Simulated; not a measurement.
**LiZr2N2: one candidate of a structure search**

The task: take a trial cell of LiZr2N2 to zero force and stress.

Method: DFT PBE, scalar-relativistic, plane waves, PAW.

## 1. Starting point

Symmetry: C2/m, No. 12, monoclinic system. The conventional cell has a = 5.228 Å, b = 3.014 Å, c = 7.103 Å, α = 90.00°, β = 103.85°, γ = 90.00°. Li (site symmetry 2/m) is surrounded by 6 N at 2.20 Å. Zr (site symmetry m) is surrounded by 3 N at 1.99 Å. N (site symmetry m) has 3 Zr at 1.99 Å and 3 Li at 2.20 Å as nearest neighbours.

Cell or atoms stand a little off a more symmetric structure (R-3m at a tolerance of 0.3 Å), so results at this geometry aren't those of that ideal crystal.

Coordinates:

```xyz
5
Lattice="2.6141 -1.5070 0.0000 2.6141 1.5070 0.0000 -1.7003 0.0000 6.8961" Properties=species:S:1:pos:R:3 pbc="T T T"
Li   -0.8502    0.0000    3.4480
Zr    0.8951    0.0000    1.1367
Zr    2.6329    0.0000    5.7594
N     0.8921    0.0000    4.7949
N     2.6358    0.0000    2.1012
```

Recipe of the guess: species swapped into a database cell of CaIn2N2 (C2/m, No. 12), with Li on the Ca sites and Zr on the In sites. The dimensions are guesses.

## 2. Probe: one point on a coarse mesh

input.yaml reads:

```yaml
crystal:
  lattice:
    - [2.61412438, -1.50699199, 0.0]
    - [2.61412438, 1.50699199, 0.0]
    - [-1.70031143, 0.0, 6.89609088]
  atoms:
    - { symbol: Li, position: [0.0, 0.0, 0.5] }
    - { symbol: Zr, position: [0.22480498, 0.22480498, 0.1648365] }
    - { symbol: Zr, position: [0.77519502, 0.77519502, 0.8351635] }
    - { symbol: "N", position: [0.39675444, 0.39675444, 0.69530976] }
    - { symbol: "N", position: [0.60324556, 0.60324556, 0.30469024] }
basis:
  ecutwfc: 420
kpoints:
  mp_grid: { grid: [6, 6, 4] }
hamiltonian:
  xc: pbe
scf:
  occupations: { method: gaussian, width: 0.1 }
  lower_state_search: "off"
output:
  forces: true
  stress: true
  eigenvalues: true
```

On the command line:

```bash
dft run input.yaml --threads 1 --pin off --max-ram 2560MiB --backend cpu --events-out ev --progress --plain --runs-dir out
```

Output, cut to the lines that bear on the results:

```text
[...]
SCF converged after 8 iterations
Free energy (F): -9342.348325 eV
[...]
E sigma→0 (E₀):  -9342.343596 eV
Entropy (-TS):   -0.009458 eV (-1.892 meV/atom)
Fermi energy:    15.434998 eV
[...]
--- Forces (eV/Å), atoms counted from 1 ---
  atom   1  Li     0.00000000     0.00000000     0.00000000
  atom   2  Zr    -0.11697038     0.00000000     0.65324873
  atom   3  Zr     0.11697038    -0.00000000    -0.65324873
  atom   4  N     -0.03739022    -0.00000000    -2.52077742
  atom   5  N      0.03739022     0.00000000     2.52077742
[...]
--- Stress (GPa, compression-positive) ---
       60.358480       0.000000      -0.086555
        0.000000      61.087378       0.000000
       -0.086556       0.000000      48.748012
  P = ⅓ Tr σ = 56.7313 GPa (567.313 kbar)
--- Band table (eV; the first three rows and the last of 47) ---
  k-point 0: bands = ["-32.6961", "-32.4206", "-29.8584", "-11.7065", "-10.5187", "-10.2205", "-10.1972", "-10.0235", "-10.0033", "0.8928", "1.5318", "9.3893", "10.5386", "11.1664", "11.1890", "11.4962", "11.4973", "14.3800", "17.6144", "17.6419", "17.7722", "18.8463", "19.0107", "20.0557"]
[...]
```

Run time: 5.1 s. Hardware: 1 thread of Arm Neoverse V1, shared host; peak memory 0.35 GiB.

Read-out: pressure 56.7 GPa, largest force 2.52 eV/Å, gap on this mesh none (metal). A guess like this is first relaxed loosely on the coarse mesh.

## 3. Coarse relaxation

input.yaml: that of step 2 with these lines changed.

```diff
@@ -24 +24,6 @@
   eigenvalues: true
+relax:
+  adjacent_minimum: "off"
+  f_tol: 0.04
+  max_steps: 70
+  cell: { stress_tol: 0.4 }
```

On the command line:

```bash
dft run input.yaml --threads 1 --pin off --max-ram 2560MiB --backend cpu --events-out ev --progress --plain --runs-dir out
```

Output:

```text
Warning: RAYON_NUM_THREADS=1 ignored (pool sized by the plan → 1); use --threads N
Engine: dft, aarch64-unknown-linux-gnu
Pseudopotentials: kind: paw
Pseudopotential: Li, paw, valence charge 3, recommended cutoff 420 eV (normal), Li.paw
Pseudopotential: Zr, paw, valence charge 12, recommended cutoff 420 eV (normal), Zr.paw
Pseudopotential: N, paw, valence charge 5, recommended cutoff 420 eV (normal), N.paw
Functional definition: PBE
  parameter kappa = 0.804
  parameter beta = 0.06672455060314922
  exchange = pbe_x(kappa = kappa, mu = beta*pi^2/3)
  correlation = pbe_c(beta = beta)
Crystal: 5 atoms, lattice volume = 54.334 Å³
Basis set: ecut = 420 eV, 1033 PW (Γ), exchange–correlation on 48×48×96 points (8 copies of the dense FFT grid, shifted against one another)
Bands: 24, of which v1, the nominal top of the filled ones, is band 19 counted from 1 (18 counted from 0)
Symmetry: 4 space group operations
Space group: C2/m (ITA 12), of the structure as read, at distance tolerance 3.8e-5 Å
k-points: 47 of 144
Non-local potential: Li, projectors of the file, l = 0: 3, l = 1: 2, l = 2: 1
Non-local potential: Zr, projectors of the file, l = 0: 3, l = 1: 2, l = 2: 2, l = 3: 2
Non-local potential: N, projectors of the file, l = 0: 2, l = 1: 2, l = 2: 1
PAW form: soft (Blöchl's): semilocal exchange-correlation on the pseudo side does not see the compensation charge
PAW one-centre angular grid: Li, 110 points (default); XC on 64 Gauss nodes
PAW one-centre angular grid: Zr, 590 points (default); XC on 64 Gauss nodes
PAW one-centre angular grid: N, 110 points (default); XC on 64 Gauss nodes
Initial density: superposition of atomic densities (neutral atoms: chi_scale 0, normalization atom), corrected by the library's trained network
Initial wavefunctions: pseudopotential atomic-orbital guess
Functional: x = pbe(κ = 0.804, μ = 0.2195149727645171), c = pbe(β = 0.06672455060314922)
SCF iter   1: F=—  HF=-9342.393177 eV  |F-HF|=—  |Δ(HF+E_count)|=         —  Δρ=1.63e-2  dr2=3.21e-1  ethr=1.77e-3  ⟨swp⟩=5.6  Hψ=5224  notcnv=0
preconditioner: auto → Kerker (q_TF=auto, 2.559 Å⁻¹)  [metal: Δε(μ)=0.033 eV  Ē_g=16.775 eV  σ=0.100 eV  W_gap=0.18  n_scr=16 (ndim 8)  ℏωp=28.0 eV  f_vac=0.000  D(μ)=2.58/eV (n_scr^D=30)]
SCF iter   2: F=—  HF=-9342.357510 eV  |F-HF|=—  |Δ(HF+E_count)|=   3.57e-2  Δρ=7.04e-3  dr2=4.16e-2  ethr=8.68e-4  ⟨swp⟩=2.0  Hψ=1688  notcnv=0  defer=24
SCF iter   3: F=—  HF=-9342.352189 eV  |F-HF|=—  |Δ(HF+E_count)|=   5.32e-3  Δρ=3.71e-3  dr2=2.04e-2  ethr=1.13e-4  ⟨swp⟩=1.0  Hψ=1080  notcnv=0  defer=24
SCF iter   4: F=—  HF=-9342.348517 eV  |F-HF|=—  |Δ(HF+E_count)|=   3.67e-3  Δρ=8.89e-4  dr2=7.48e-4  ethr=5.50e-5  ⟨swp⟩=2.0  Hψ=1407  notcnv=0  defer=25
SCF iter   5: F=—  HF=-9342.348345 eV  |F-HF|=—  |Δ(HF+E_count)|=   1.72e-4  Δρ=2.93e-4  dr2=1.17e-4  ethr=2.02e-6  ⟨swp⟩=2.0  Hψ=1414  notcnv=0  defer=25
SCF iter   6: F=—  HF=-9342.348329 eV  |F-HF|=—  |Δ(HF+E_count)|=   1.64e-5  Δρ=7.76e-5  dr2=9.00e-6  ethr=3.16e-7  ⟨swp⟩=2.1  Hψ=1354  notcnv=0  defer=25
SCF iter   7: F=—  HF=-9342.348325 eV  |F-HF|=—  |Δ(HF+E_count)|=   3.77e-6  Δρ=1.97e-5  dr2=2.29e-7  ethr=2.43e-8  ⟨swp⟩=2.0  Hψ=1398  notcnv=0  defer=28
SCF iter   8: F=-9342.348325 eV  HF=-9342.348325 eV  |F-HF|=1.04e-9  |Δ(HF+E_count)|=   1.30e-8  Δρ=4.51e-6  dr2=1.24e-8  ethr=2.70e-10  ⟨swp⟩=8.2  Hψ=4566  notcnv=0
SCF 1 converged in 8 iterations: F = -9342.348325 eV  dr2 = 1.24e-8
relax step   1: F+E_penalty+E_count = -9342.34832479 eV  Δ(F+E_penalty+E_count) = +0.000e0 eV  max|allowed force component| = 2.521e0 eV/Å  Δτ_max = 0.0000 Å  P = +56.731 GPa  Ω = 54.334 Å³  (8 SCF iters, dr2 threshold 1.00e-7 eV, accepted)
Crystal: 5 atoms, lattice volume = 62.248 Å³
Basis set: ecut = 420 eV, 1223 PW (Γ), exchange–correlation on 48×48×96 points (8 copies of the dense FFT grid, shifted against one another)
Initial density: handed on by an earlier stage of this run
Initial wavefunctions: those handed on with the density
SCF iter   1: F=—  HF=-9344.938096 eV  |F-HF|=—  |Δ(HF+E_count)|=         —  Δρ=2.20e-2  dr2=1.50e0  ethr=3.10e-3  ⟨swp⟩=7.8  Hψ=5276  notcnv=0
preconditioner: auto → Kerker (q_TF=auto, 2.502 Å⁻¹)  [metal: Δε(μ)=0.013 eV  Ē_g=8.519 eV  σ=0.100 eV  W_gap=0.07  n_scr=16 (ndim 8)  ℏωp=20.5 eV  f_vac=0.000  D(μ)=4.41/eV (n_scr^D=44)]
SCF iter   2: F=—  HF=-9344.791357 eV  |F-HF|=—  |Δ(HF+E_count)|=   1.47e-1  Δρ=1.25e-2  dr2=5.50e-1  ethr=3.10e-3  ⟨swp⟩=1.0  Hψ=1506  notcnv=0  defer=1
SCF iter   3: F=—  HF=-9344.702805 eV  |F-HF|=—  |Δ(HF+E_count)|=   8.86e-2  Δρ=7.00e-3  dr2=1.39e-1  ethr=1.49e-3  ⟨swp⟩=2.0  Hψ=1637  notcnv=0  defer=34
SCF iter   4: F=—  HF=-9344.682226 eV  |F-HF|=—  |Δ(HF+E_count)|=   2.06e-2  Δρ=2.55e-3  dr2=6.97e-3  ethr=3.76e-4  ⟨swp⟩=2.0  Hψ=1579  notcnv=0  defer=34
SCF iter   5: F=—  HF=-9344.680922 eV  |F-HF|=—  |Δ(HF+E_count)|=   1.30e-3  Δρ=8.66e-4  dr2=7.97e-4  ethr=1.88e-5  ⟨swp⟩=2.4  Hψ=1823  notcnv=0  defer=33
SCF iter   6: F=—  HF=-9344.680871 eV  |F-HF|=—  |Δ(HF+E_count)|=   5.06e-5  Δρ=2.35e-4  dr2=4.83e-5  ethr=2.15e-6  ⟨swp⟩=2.0  Hψ=1414  notcnv=0  defer=33
SCF iter   7: F=—  HF=-9344.680815 eV  |F-HF|=—  |Δ(HF+E_count)|=   5.65e-5  Δρ=3.59e-5  dr2=9.52e-7  ethr=1.31e-7  ⟨swp⟩=2.0  Hψ=1468  notcnv=0  defer=33
SCF iter   8: F=-9344.680815 eV  HF=-9344.680815 eV  |F-HF|=7.20e-8  |Δ(HF+E_count)|=   5.20e-8  Δρ=1.34e-5  dr2=1.50e-7  ethr=1.35e-9  ⟨swp⟩=8.4  Hψ=4991  notcnv=0
SCF 2 converged in 8 iterations: F = -9344.680815 eV  dr2 = 1.50e-7
relax step   2: F+E_penalty+E_count = -9344.68081472 eV  Δ(F+E_penalty+E_count) = -2.332e0 eV  max|allowed force component| = 9.224e-1 eV/Å  Δτ_max = 0.1145 Å  P = +23.602 GPa  Ω = 62.248 Å³  energy of the carried Pulay correction = -1.822e-2 eV  (8 SCF iters, dr2 threshold 5.00e-7 eV, accepted)
Crystal: 5 atoms, lattice volume = 70.101 Å³
Basis set: ecut = 420 eV, 1393 PW (Γ), exchange–correlation on 48×48×96 points (8 copies of the dense FFT grid, shifted against one another)
iter 1 solved again at ethr=1.15e-3 eV; its pass at ethr=3.10e-3 eV (dr2=4.26e-1 eV) is discarded
SCF iter   1: F=—  HF=-9345.482116 eV  |F-HF|=—  |Δ(HF+E_count)|=         —  Δρ=1.09e-2  dr2=4.30e-1  ethr=1.15e-3  ⟨swp⟩=1.0  Hψ=6762  notcnv=0
preconditioner: auto → Kerker (q_TF=auto, 2.453 Å⁻¹)  [metal: Δε(μ)=0.008 eV  Ē_g=8.057 eV  σ=0.100 eV  W_gap=0.05  n_scr=16 (ndim 8)  ℏωp=19.3 eV  f_vac=0.000  D(μ)=3.92/eV (n_scr^D=42)]
SCF iter   2: F=—  HF=-9345.441009 eV  |F-HF|=—  |Δ(HF+E_count)|=   4.11e-2  Δρ=6.90e-3  dr2=2.14e-1  ethr=1.15e-3  ⟨swp⟩=1.0  Hψ=1130  notcnv=0
SCF iter   3: F=—  HF=-9345.401616 eV  |F-HF|=—  |Δ(HF+E_count)|=   3.94e-2  Δρ=3.87e-3  dr2=3.18e-2  ethr=5.78e-4  ⟨swp⟩=2.0  Hψ=1739  notcnv=0
SCF iter   4: F=—  HF=-9345.396964 eV  |F-HF|=—  |Δ(HF+E_count)|=   4.65e-3  Δρ=1.65e-3  dr2=3.36e-3  ethr=8.60e-5  ⟨swp⟩=1.2  Hψ=1514  notcnv=0
SCF iter   5: F=—  HF=-9345.396289 eV  |F-HF|=—  |Δ(HF+E_count)|=   6.75e-4  Δρ=3.97e-4  dr2=2.21e-4  ethr=9.07e-6  ⟨swp⟩=2.0  Hψ=1445  notcnv=0
SCF iter   6: F=—  HF=-9345.396160 eV  |F-HF|=—  |Δ(HF+E_count)|=   1.30e-4  Δρ=1.07e-4  dr2=1.12e-5  ethr=5.99e-7  ⟨swp⟩=2.0  Hψ=1440  notcnv=0
SCF iter   7: F=—  HF=-9345.396160 eV  |F-HF|=—  |Δ(HF+E_count)|=   6.41e-8  Δρ=2.82e-5  dr2=8.60e-7  ethr=3.02e-8  ⟨swp⟩=2.7  Hψ=1593  notcnv=0
SCF iter   8: F=-9345.396160 eV  HF=-9345.396160 eV  |F-HF|=1.25e-8  |Δ(HF+E_count)|=   6.86e-8  Δρ=6.18e-6  dr2=4.03e-8  ethr=1.35e-9  ⟨swp⟩=7.4  Hψ=4852  notcnv=0
SCF 3 converged in 8 iterations: F = -9345.396160 eV  dr2 = 4.03e-8
relax step   3: F+E_penalty+E_count = -9345.39615951 eV  Δ(F+E_penalty+E_count) = -7.153e-1 eV  max|allowed force component| = 2.002e-1 eV/Å  Δτ_max = 0.0648 Å  P = +4.946 GPa  Ω = 70.101 Å³  energy of the carried Pulay correction = -3.403e-2 eV  (8 SCF iters, dr2 threshold 5.00e-7 eV, accepted)
[... from here on, the SCF cycles and remarks between the steps are left out ...]
relax step   4: F+E_penalty+E_count = -9345.44086716 eV  Δ(F+E_penalty+E_count) = -4.471e-2 eV  max|allowed force component| = 3.342e-1 eV/Å  Δτ_max = 0.0336 Å  P = -0.932 GPa  Ω = 73.193 Å³  energy of the carried Pulay correction = -3.973e-2 eV  (7 SCF iters, dr2 threshold 5.00e-7 eV, accepted)
relax step   5: F+E_penalty+E_count = -9345.44104108 eV  Δ(F+E_penalty+E_count) = -1.739e-4 eV  max|allowed force component| = 1.871e-1 eV/Å  Δτ_max = 0.0196 Å  P = -0.804 GPa  Ω = 73.277 Å³  energy of the carried Pulay correction = -3.988e-2 eV  (6 SCF iters, dr2 threshold 5.00e-7 eV, accepted)
relax step   6: F+E_penalty+E_count = -9345.44492357 eV  Δ(F+E_penalty+E_count) = -3.882e-3 eV  max|allowed force component| = 8.268e-2 eV/Å  Δτ_max = 0.0347 Å  P = +0.101 GPa  Ω = 73.437 Å³  energy of the carried Pulay correction = -4.017e-2 eV  (7 SCF iters, dr2 threshold 5.00e-7 eV, accepted)
relax step   7: F+E_penalty+E_count = -9345.44684902 eV  Δ(F+E_penalty+E_count) = -1.925e-3 eV  max|allowed force component| = 2.998e-2 eV/Å  Δτ_max = 0.0096 Å  P = -0.050 GPa  Ω = 73.234 Å³  energy of the carried Pulay correction = -3.980e-2 eV  (5 SCF iters, dr2 threshold 5.00e-7 eV, accepted)
relax step   8: F+E_penalty+E_count = -9345.44736150 eV  Δ(F+E_penalty+E_count) = -5.125e-4 eV  max|allowed force component| = 3.547e-2 eV/Å  Δτ_max = 0.0022 Å  P = -0.055 GPa  Ω = 73.167 Å³  energy of the carried Pulay correction = -3.968e-2 eV  (5 SCF iters, dr2 threshold 5.00e-7 eV, accepted)
relax step   9: F+E_penalty+E_count = -9345.60078867 eV  Δ(F+E_penalty+E_count) = -1.534e-1 eV  max|allowed force component| = 5.462e-2 eV/Å  Δτ_max = 0.0000 Å  P = +2.157 GPa  Ω = 73.167 Å³  stress off target by 2.34e0 GPa  SCF on the basis re-selected at this cell (its energy is not comparable with the rows above)  (7 SCF iters)
relax step  10: F+E_penalty+E_count = -9345.61007128 eV  Δ(F+E_penalty+E_count) = -9.283e-3 eV  max|allowed force component| = 5.380e-3 eV/Å  Δτ_max = 0.0202 Å  P = +0.303 GPa  Ω = 74.645 Å³  energy of the carried Pulay correction = -2.573e-3 eV  (6 SCF iters, dr2 threshold 5.00e-7 eV, accepted)
iter 1 solved again at ethr=6.92e-8 eV; its pass at ethr=3.10e-3 eV (dr2=2.56e-5 eV) is discarded
SCF iter   1: F=—  HF=-9345.612742 eV  |F-HF|=—  |Δ(HF+E_count)|=         —  Δρ=9.63e-5  dr2=1.35e-6  ethr=6.92e-8  ⟨swp⟩=3.0  Hψ=7726  notcnv=0
preconditioner: auto → Kerker (q_TF=auto, 2.427 Å⁻¹)  [metal: Δε(μ)=0.123 eV  Ē_g=7.817 eV  σ=0.100 eV  W_gap=0.47  n_scr=22 (ndim 8)  ℏωp=18.7 eV  f_vac=0.000  D(μ)=1.73/eV (n_scr^D=4)]
SCF iter   2: F=—  HF=-9345.612761 eV  |F-HF|=—  |Δ(HF+E_count)|=   1.94e-5  Δρ=4.78e-5  dr2=3.05e-7  ethr=3.65e-9  ⟨swp⟩=2.0  Hψ=1505  notcnv=0
SCF iter   3: F=—  HF=-9345.612764 eV  |F-HF|=—  |Δ(HF+E_count)|=   2.55e-6  Δρ=2.17e-5  dr2=7.12e-8  ethr=8.23e-10  ⟨swp⟩=2.3  Hψ=1401  notcnv=0
SCF iter   4: F=—  HF=-9345.612764 eV  |F-HF|=—  |Δ(HF+E_count)|=   5.75e-7  Δρ=2.08e-6  dr2=6.57e-9  ethr=1.92e-10  ⟨swp⟩=2.0  Hψ=1539  notcnv=0
SCF iter   5: F=-9345.612764 eV  HF=-9345.612764 eV  |F-HF|=8.00e-11  |Δ(HF+E_count)|=  9.15e-10  Δρ=4.08e-7  dr2=2.13e-10  ethr=8.65e-12  ⟨swp⟩=4.0  Hψ=3414  notcnv=0
SCF 11 converged in 5 iterations: F = -9345.612764 eV  dr2 = 2.13e-10
relax step  11: F+E_penalty+E_count = -9345.61276417 eV  Δ(F+E_penalty+E_count) = -2.693e-3 eV  max|allowed force component| = 5.316e-3 eV/Å  Δτ_max = 0.0000 Å  P = +0.307 GPa  Ω = 74.645 Å³  stress off target by 3.56e-1 GPa  SCF on the basis re-selected at this cell (its energy is not comparable with the rows above)  (5 SCF iters)
basis re-selected at this cell: Δ(F+E_penalty+E_count) = -2.693e-3 eV, ΔP = +0.004 GPa vs the last step (what re-selecting the basis moved, of the pressure what is left beyond the Pulay correction that the steps carried, after the strain that the cell walked since its last selection, with what the two solves' SCF thresholds leave and, on support functions, any second-order correction that the steps lacked; it is no measure of the basis error at this ecutwfc). This SCF's stress stands 3.56e-1 GPa from its target on what of the cell is left free (relax.cell.stress_tol is 4.00e-1 GPa) and its largest allowed force component is 5.32e-3 eV/Å (relax.f_tol is 4.00e-2 eV/Å): within both
SCF converged after 5 iterations
Free energy (F): -9345.612764 eV
Harris-Foulkes:  -9345.612764 eV  (|F-HF|=8.00e-11)
Internal energy: -9345.604098 eV  (E = F + TS)
E sigma→0 (E₀):  -9345.608431 eV
Entropy (-TS):   -0.008666 eV (-1.733 meV/atom)
Fermi energy:    10.934469 eV
--- Per-component energies (eV) ---
  E_band       = -315.776686
  E_kinetic    = 949.474441
  E_local      = -2043.124356  (includes V_loc(G=0)·N_el)
  E_nonlocal   = 214.420828
  E_hartree    = 661.651545
  E_xc         = -455.757502
  E_vxc        = -550.300692  (∫ρ·V_xc dr)
  E_paw        = -6181.898157  (= ΣΔE_a)
  E_vpaw       = -209.550255  (= ΣTr[D̂ρ^β])
  E_aug_tail   = 0.000240  (compensation charges beyond the density's cutoff)
  E_ewald      = -2490.371136
  E_smearing   = -0.008666  (= −TS)
  E_closure    = 0.000000  (closes the sum)
  Σ components = -9345.612764   (vs F -9345.612764, Δ=0.00e0)
--- Forces (eV/Å), atoms counted from 1 ---
  atom   1  Li     0.00000000     0.00000000     0.00000000
  atom   2  Zr     0.00317452    -0.00000000     0.00224629
  atom   3  Zr    -0.00317452     0.00000000    -0.00224629
  atom   4  N      0.00531648    -0.00000000     0.00056929
  atom   5  N     -0.00531648     0.00000000    -0.00056929
  max |Σ_I F_I| component: 0.00e0 eV/Å
--- Stress (GPa, compression-positive) ---
        0.286126       0.000000      -0.035179
        0.000000       0.295805       0.000000
       -0.035179       0.000000       0.337925
  P = ⅓ Tr σ = 0.3066 GPa (3.066 kbar)
--- Band table (eV; the first three rows and the last of 47) ---
  k-point 0: bands = ["-38.0708", "-38.0494", "-35.6601", "-16.2857", "-16.0863", "-15.9108", "-15.9106", "-15.8895", "-15.8891", "-3.5146", "-3.2764", "5.6052", "6.6863", "6.6877", "6.7721", "6.7734", "6.8932", "8.7922", "13.0697", "13.0702", "13.2664", "13.2764", "13.5144", "14.2070"]
  k-point 1: bands = ["-38.0707", "-38.0496", "-35.6601", "-16.2837", "-16.0885", "-15.9107", "-15.9105", "-15.8896", "-15.8892", "-3.4878", "-3.3036", "5.6251", "6.6983", "6.6996", "6.7611", "6.7624", "6.8093", "8.9282", "13.0416", "13.0421", "13.1483", "13.2678", "13.2780", "14.4183"]
  k-point 2: bands = ["-38.0705", "-38.0497", "-35.6601", "-16.2815", "-16.0908", "-15.9106", "-15.9104", "-15.8896", "-15.8893", "-3.4487", "-3.3432", "5.6469", "6.7188", "6.7197", "6.7298", "6.7416", "6.7434", "9.0646", "12.8701", "13.0163", "13.0167", "13.2666", "13.2770", "14.5722"]
  k-point 46: bands = ["-37.9971", "-37.9900", "-35.6558", "-16.6185", "-16.5993", "-16.0807", "-16.0652", "-16.0283", "-16.0274", "-2.8465", "-2.7676", "5.7928", "5.8675", "7.1441", "7.4697", "7.5998", "8.4417", "10.0601", "10.6139", "12.6279", "13.1033", "13.8686", "14.2058", "14.2854"]
--- Relaxed structure (9 steps of the walk, 9 accepted, 2 SCFs on fresh bases) ---
  F+E_penalty+E_count = -9345.61276417 eV   max|allowed force component| = 5.316e-3 eV/Å   (the final SCF, on the basis selected at the relaxed cell)
  cell:  # Å, volume = 74.6448 Å³
    - [2.9002387215000462, -1.6748652335937866, -0.007766376452570012]
    - [2.9002387215000462, 1.6748652335937866, -0.007766376452569936]
    - [-1.9068972860887095, 1.7596107790506029e-16, 7.68854912488494]
  atoms:
    - { symbol: Li, position: [-2.7755575615628914e-17, -2.7755575615628914e-17, 0.5000000000000001] }
    - { symbol: Zr, position: [0.23073325496446878, 0.23073325496446884, 0.19111110020580974] }
    - { symbol: Zr, position: [0.7692667450355312, 0.769266745035531, 0.8088888997941903] }
    - { symbol: N, position: [0.39907752184892714, 0.3990775218489271, 0.6983814265587894] }
    - { symbol: N, position: [0.6009224781510728, 0.6009224781510728, 0.3016185734412108] }
```

It took 56 s on 1 thread of Arm Neoverse V1, shared host; peak memory 0.39 GiB.

Step by step:

| step | energy from step 1 (eV/cell) | largest force component (eV/Å) | pressure (GPa) | volume (Å³) |
| --- | --- | --- | --- | --- |
| 1 | 0.0000 | 2.5208 | 56.73 | 54.33 |
| 2 | -2.3325 | 0.9224 | 23.60 | 62.25 |
| 3 | -3.0478 | 0.2002 | 4.95 | 70.10 |
| 4 | -3.0925 | 0.3342 | -0.93 | 73.19 |
| 5 | -3.0927 | 0.1871 | -0.80 | 73.28 |
| 6 | -3.0966 | 0.0827 | 0.10 | 73.44 |
| 7 | -3.0985 | 0.0300 | -0.05 | 73.23 |
| 8 | -3.0990 | 0.0355 | -0.06 | 73.17 |
| 9 | -3.2525 | 0.0546 | 2.16 | 73.17 |
| 10 | -3.2617 | 0.0054 | 0.30 | 74.64 |
| 11 | -3.2644 | 0.0053 | 0.31 | 74.64 |

Step 1 is the start. Steps 9, 11 each repeat the geometry before them on a plane-wave basis chosen anew, so the energy can jump there without any move.

Lengths and angles in the start's conventional setting:

|  | before | after | change |
| --- | --- | --- | --- |
| a (Å) | 5.228 | 5.800 | +10.9 % |
| b (Å) | 3.014 | 3.350 | +11.1 % |
| c (Å) | 7.103 | 7.921 | +11.5 % |
| β (°) | 103.85 | 104.08 | +0.2 % |
| volume (Å³/atom) | 10.87 | 14.93 | +37.4 % |
| shortest distance (Å) | 1.990 | 2.112 | +6.1 % |
| space group (0.01 Å) | C2/m | R-3m | changed |

Forces and stress were held to the start's 4 operations: a distortion of lower symmetry was not tested.

[end of part 1 of 3]
